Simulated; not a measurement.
**InAs: a line through an energy map**

How does the energy of InAs (Fm-3m, No. 225; 2 atoms in the cell) vary with equal normal strain along x, y and z, at amplitude of mode 4 (122 cm⁻¹) = −0.297 Å?

Computed with an electronic-structure code (DFT PBEsol, scalar-relativistic, plane waves, PAW, unless a step's input says otherwise).

**1. The system as given**

The structure is cubic, space group Fm-3m (No. 225). Conventional cell: a = 5.653 Å, b = 5.653 Å, c = 5.653 Å, α = 90.00°, β = 90.00°, γ = 90.00°. In (site symmetry m-3m) has 6 As at 2.83 Å as nearest neighbours. Around As (site symmetry m-3m) lie 6 In at 2.83 Å.

As a file:

```
CELL_PARAMETERS angstrom
0.00000 2.82658 2.82658
2.82658 0.00000 2.82658
2.82658 2.82658 0.00000
ATOMIC_POSITIONS crystal
In 0.50000 0.50000 0.50000
As 0.00000 0.00000 0.00000
```

It goes back to an entry of the Materials Project, which need not be the stable form.

It is the result of an earlier relaxation at this level (volume 22.58 Å³/atom; gap on the mesh: none (metal)).

**2. The scan**

The energy is mapped over a normal mode and a strain (zone-centre modes of the cell shown) (x along [1 0 0], y along [0 1 0], z along [0 0 1] of the conventional cell).

- amplitude of mode 4 (122 cm⁻¹), largest displacement in the unstrained cell: 7 values from −0.297 to 0.297 Å
- equal normal strain along x, y and z: 7 values from −2.50 to 2.50 %

Nothing else is relaxed (the pattern is fixed in fractional coordinates). Energies count from the relaxed high-symmetry cell. Points are written as (first, second).

The modes come from a phonon run on the reference cell, made beforehand.

Displacement patterns for an amplitude of 1 (Å):

```csv
atom,x1,y1,z1
In1,-0.653,0.000,0.000
As2,1.000,0.000,0.000
```

**3. Grid point (−0.297 Å, −2.50 %)**

The input, input.yaml:

```yaml
crystal:
  lattice:
    - [0.0, 2.7559134015, 2.7559134015]
    - [2.7559134015, 0.0, 2.7559134015]
    - [2.7559134015, 2.7559134015, 0.0]
  atoms:
    - { symbol: In, position: [0.4657182851, 0.5342817149, 0.5342817149] }
    - { symbol: As, position: [0.0525370282, -0.0525370282, -0.0525370282] }
basis:
  ecutwfc: 420
kpoints:
  mp_grid: { grid: [14, 14, 14] }
hamiltonian:
  xc: pbesol
  pseudopotentials: { kind: paw, paw: { folder: soft_1 } }
scf:
  occupations: { method: gaussian, width: 0.15 }
output:
  forces: true
  stress: true
  eigenvalues: true
```

Started as:

```
dft run input.yaml --threads 1 --pin off --max-ram 2048MiB --backend cpu --events-out ev --progress --plain --runs-dir out
```

Log, shortened:

```text
Warning: <dir> the record states the generating functional pbe (its physics header spells it `PBE`), which answers neither for hamiltonian.xc's functional nor for the pbesol family's — results may be inconsistent (PPs are generated against a specific XC)
[...]
Warning: RAYON_NUM_THREADS=1 ignored (pool sized by the plan → 1); use --threads N
[...]
Pseudopotentials: kind: paw
Pseudopotential: In, paw, valence charge 13, recommended cutoff 420 eV (normal), <dir>
Pseudopotential: As, paw, valence charge 15, recommended cutoff 420 eV (normal), <dir>
Functional definition: PBEsol
[...]
Crystal: 2 atoms, lattice volume = 41.863 Å³
Basis set: ecut = 420 eV, 869 PW (Γ), exchange–correlation on 54×54×54 points (8 copies of the dense FFT grid, shifted against one another)
Bands: 18, of which v1, the nominal top of the filled ones, is band 14 counted from 1 (13 counted from 0)
Symmetry: 8 space group operations
Space group: I4mm (ITA 107), of the structure as read, at distance tolerance 3.5e-5 Å
k-points: 244 of 2744 (time reversal used)
[...]
SCF iter   1: F=—  HF=-10337.934570 eV  |F-HF|=—  |Δ(HF+E_count)|=         —  Δρ=2.99e-2  dr2=2.90e-1  ethr=3.10e-3  ⟨swp⟩=5.7  Hψ=23286  notcnv=0
[...]
SCF iter   8: F=-10337.855222 eV  HF=-10337.855222 eV  |F-HF|=8.24e-9  |Δ(HF+E_count)|=   5.38e-8  Δρ=9.59e-6  dr2=3.63e-8  ethr=3.57e-10  ⟨swp⟩=3.9  Hψ=21921  notcnv=0
[...]
SCF converged after 8 iterations
Free energy (F): -10337.855222 eV
[...]
E sigma→0 (E₀):  -10337.849423 eV
Entropy (-TS):   -0.011598 eV (-5.799 meV/atom)
Fermi energy:    11.381801 eV
[...]
--- Forces (eV/Å), atoms counted from 1 ---
  atom   1  In    -4.17310879    -0.00000000     0.00000000
  atom   2  As     4.17301820    -0.00000000     0.00000000
[...]
--- Stress (GPa, compression-positive) ---
       41.462350      -0.000000       0.000000
       -0.000000       2.907286       0.000000
        0.000000       0.000000       2.907286
  P = ⅓ Tr σ = 15.7590 GPa (157.590 kbar)
--- Band table (eV; the first three rows and the last of 244) ---
  k-point 0: bands = ["-23.7758", "-23.7460", "-23.7460", "-23.7384", "-23.7306", "-3.4226", "-3.1470", "-3.1470", "-3.0471", "-3.0345", "-1.6483", "11.0845", "11.5041", "11.5041", "11.7528", "17.3936", "17.3936", "18.5970"]
[...]
```

It took 35 s on 1 thread of Arm Neoverse N1, shared host; peak memory 0.46 GiB.

On the map this point reads 0.773 eV.

**4. Point (−0.297 Å, −1.67 %)**

Changes to input.yaml since step 3:

```diff
@@ -2,5 +2,5 @@
   lattice:
-    - [0.0, 2.7559134015, 2.7559134015]
-    - [2.7559134015, 0.0, 2.7559134015]
-    - [2.7559134015, 2.7559134015, 0.0]
+    - [0.0, 2.7793739976, 2.7793739976]
+    - [2.7793739976, 0.0, 2.7793739976]
+    - [2.7793739976, 2.7793739976, 0.0]
   atoms:
```

Started as:

```
dft run input.yaml --threads 1 --pin off --max-ram 2048MiB --backend cpu --events-out ev --progress --plain --runs-dir out
```

Log, shortened:

```text
Warning: <dir> the record states the generating functional pbe (its physics header spells it `PBE`), which answers neither for hamiltonian.xc's functional nor for the pbesol family's — results may be inconsistent (PPs are generated against a specific XC)
[...]
Warning: RAYON_NUM_THREADS=1 ignored (pool sized by the plan → 1); use --threads N
[...]
[... 4 set-up lines as earlier in the session ...]
[...]
Crystal: 2 atoms, lattice volume = 42.941 Å³
Basis set: ecut = 420 eV, 869 PW (Γ), exchange–correlation on 54×54×54 points (8 copies of the dense FFT grid, shifted against one another)
Bands: 18, of which v1, the nominal top of the filled ones, is band 14 counted from 1 (13 counted from 0)
[... 2 set-up lines as earlier in the session ...]
k-points: 244 of 2744 (time reversal used)
[...]
SCF iter   1: F=—  HF=-10338.028627 eV  |F-HF|=—  |Δ(HF+E_count)|=         —  Δρ=2.91e-2  dr2=2.80e-1  ethr=3.10e-3  ⟨swp⟩=5.7  Hψ=23194  notcnv=0
[...]
SCF iter   8: F=-10337.950783 eV  HF=-10337.950783 eV  |F-HF|=4.84e-9  |Δ(HF+E_count)|=   6.16e-8  Δρ=9.29e-6  dr2=3.60e-8  ethr=3.57e-10  ⟨swp⟩=3.9  Hψ=21360  notcnv=0
[...]
SCF converged after 8 iterations
Free energy (F): -10337.950783 eV
[...]
E sigma→0 (E₀):  -10337.944820 eV
Entropy (-TS):   -0.011925 eV (-5.962 meV/atom)
Fermi energy:    10.964348 eV
[...]
--- Forces (eV/Å), atoms counted from 1 ---
  atom   1  In    -3.84159439    -0.00000000     0.00000000
  atom   2  As     3.84149990    -0.00000000     0.00000000
[...]
--- Stress (GPa, compression-positive) ---
       36.437940       0.000000       0.000000
       -0.000000       0.840050       0.000000
        0.000000       0.000000       0.840050
  P = ⅓ Tr σ = 12.7060 GPa (127.060 kbar)
--- Band table (eV; the first three rows and the last of 244) ---
  k-point 0: bands = ["-24.1643", "-24.1372", "-24.1372", "-24.1313", "-24.1242", "-3.7639", "-3.5085", "-3.5085", "-3.4175", "-3.4051", "-1.8783", "10.6616", "11.0965", "11.0965", "11.1467", "16.9113", "16.9113", "18.1781"]
[...]
```

It took 35 s on 1 thread of Arm Neoverse N1, shared host; peak memory 0.46 GiB.

That is 0.678 eV from the zero.

**5. Grid point (−0.297 Å, −0.83 %)**

Changes to input.yaml since step 4:

```diff
@@ -2,5 +2,5 @@
   lattice:
-    - [0.0, 2.7793739976, 2.7793739976]
-    - [2.7793739976, 0.0, 2.7793739976]
-    - [2.7793739976, 2.7793739976, 0.0]
+    - [0.0, 2.8031172516, 2.8031172516]
+    - [2.8031172516, 0.0, 2.8031172516]
+    - [2.8031172516, 2.8031172516, 0.0]
   atoms:
```

Started as:

```
dft run input.yaml --threads 1 --pin off --max-ram 2048MiB --backend cpu --events-out ev --progress --plain --runs-dir out
```

Log, shortened:

```text
[...]
SCF converged after 8 iterations
Free energy (F): -10338.029054 eV
[...]
E sigma→0 (E₀):  -10338.022912 eV
Entropy (-TS):   -0.012284 eV (-6.142 meV/atom)
Fermi energy:    10.556262 eV
[...]
--- Forces (eV/Å), atoms counted from 1 ---
  atom   1  In    -3.52618101    -0.00000000     0.00000000
  atom   2  As     3.52611002    -0.00000000     0.00000000
[...]
--- Stress (GPa, compression-positive) ---
       31.832559       0.000000       0.000000
        0.000000      -0.987350       0.000000
        0.000000       0.000000      -0.987350
  P = ⅓ Tr σ = 9.9526 GPa (99.526 kbar)
--- Band table (eV; the first three rows and the last of 244) ---
  k-point 0: bands = ["-24.5466", "-24.5220", "-24.5220", "-24.5177", "-24.5113", "-4.1015", "-3.8646", "-3.8646", "-3.7820", "-3.7701", "-2.1033", "10.2470", "10.5565", "10.6977", "10.6977", "16.4378", "16.4378", "17.7662"]
[...]
```

Run time: 36 s. Hardware: 1 thread of Arm Neoverse N1, shared host; peak memory 0.46 GiB.

On the map this point reads 0.599 eV.

**6. The run at (−0.297 Å, 0.00 %)**

Changes to input.yaml since step 5:

```diff
@@ -2,5 +2,5 @@
   lattice:
-    - [0.0, 2.8031172516, 2.8031172516]
-    - [2.8031172516, 0.0, 2.8031172516]
-    - [2.8031172516, 2.8031172516, 0.0]
+    - [0.0, 2.8265778477, 2.8265778477]
+    - [2.8265778477, 0.0, 2.8265778477]
+    - [2.8265778477, 2.8265778477, 0.0]
   atoms:
```

Started as:

```
dft run input.yaml --threads 1 --pin off --max-ram 2048MiB --backend cpu --events-out ev --progress --plain --runs-dir out
```

Log, shortened:

```text
Warning: <dir> the record states the generating functional pbe (its physics header spells it `PBE`), which answers neither for hamiltonian.xc's functional nor for the pbesol family's — results may be inconsistent (PPs are generated against a specific XC)
[...]
Warning: RAYON_NUM_THREADS=1 ignored (pool sized by the plan → 1); use --threads N
[...]
[... 4 set-up lines as earlier in the session ...]
[...]
Crystal: 2 atoms, lattice volume = 45.166 Å³
Basis set: ecut = 420 eV, 893 PW (Γ), exchange–correlation on 54×54×54 points (8 copies of the dense FFT grid, shifted against one another)
Bands: 18, of which v1, the nominal top of the filled ones, is band 14 counted from 1 (13 counted from 0)
[... 1 set-up line as earlier in the session ...]
Space group: I4mm (ITA 107), of the structure as read, at distance tolerance 3.6e-5 Å
k-points: 244 of 2744 (time reversal used)
[...]
the search or the solves at the SCF's close seem to have found levels that the self-consistency loop had missed (the run counts 1). By its estimate they hold under 1e-12 electrons; where the run keeps them, the occupations were computed again with them
[...]
SCF converged after 8 iterations
Free energy (F): -10338.089707 eV
[...]
E sigma→0 (E₀):  -10338.083409 eV
Entropy (-TS):   -0.012595 eV (-6.297 meV/atom)
Fermi energy:    10.167010 eV
[...]
--- Forces (eV/Å), atoms counted from 1 ---
  atom   1  In    -3.23327232    -0.00000000     0.00000000
  atom   2  As     3.23318824    -0.00000000     0.00000000
[...]
--- Stress (GPa, compression-positive) ---
       27.705948       0.000000       0.000000
        0.000000      -2.566037       0.000000
        0.000000       0.000000      -2.566037
  P = ⅓ Tr σ = 7.5246 GPa (75.246 kbar)
--- Band table (eV; the first three rows and the last of 244) ---
  k-point 0: bands = ["-24.9131", "-24.8908", "-24.8908", "-24.8879", "-24.8821", "-4.4272", "-4.2072", "-4.2072", "-4.1323", "-4.1209", "-2.3184", "9.8452", "10.0007", "10.3165", "10.3165", "15.9840", "15.9840", "17.3708"]
[...]
```

It took 45 s on 1 thread of Arm Neoverse N1, shared host; peak memory 0.47 GiB.

That is 0.539 eV from the zero.

**7. Point (−0.297 Å, 0.83 %)**

Changes to input.yaml since step 6:

```diff
@@ -2,5 +2,5 @@
   lattice:
-    - [0.0, 2.8265778477, 2.8265778477]
-    - [2.8265778477, 0.0, 2.8265778477]
-    - [2.8265778477, 2.8265778477, 0.0]
+    - [0.0, 2.8500384438, 2.8500384438]
+    - [2.8500384438, 0.0, 2.8500384438]
+    - [2.8500384438, 2.8500384438, 0.0]
   atoms:
```

Started as:

```
dft run input.yaml --threads 1 --pin off --max-ram 2048MiB --backend cpu --events-out ev --progress --plain --runs-dir out
```

Log, shortened:

```text
[...]
SCF converged after 8 iterations
Free energy (F): -10338.135114 eV
[...]
E sigma→0 (E₀):  -10338.128657 eV
Entropy (-TS):   -0.012914 eV (-6.457 meV/atom)
Fermi energy:    9.791231 eV
[...]
--- Forces (eV/Å), atoms counted from 1 ---
  atom   1  In    -2.95787783    -0.00000000     0.00000000
  atom   2  As     2.95779333    -0.00000000     0.00000000
[...]
--- Stress (GPa, compression-positive) ---
       23.956949       0.000000       0.000000
        0.000000      -3.949119      -0.000000
        0.000000      -0.000000      -3.949119
  P = ⅓ Tr σ = 5.3529 GPa (53.529 kbar)
--- Band table (eV; the first three rows and the last of 244) ---
  k-point 0: bands = ["-25.2696", "-25.2495", "-25.2495", "-25.2478", "-25.2425", "-4.7455", "-4.5409", "-4.5409", "-4.4734", "-4.4624", "-2.5269", "9.4063", "9.5153", "9.9476", "9.9476", "15.5436", "15.5436", "16.9869"]
[...]
```

Run time: 35 s. Hardware: 1 thread of Arm Neoverse N1, shared host; peak memory 0.47 GiB.

Energy on the map's scale: 0.493 eV.

(Part 1 of 2 ends here.)
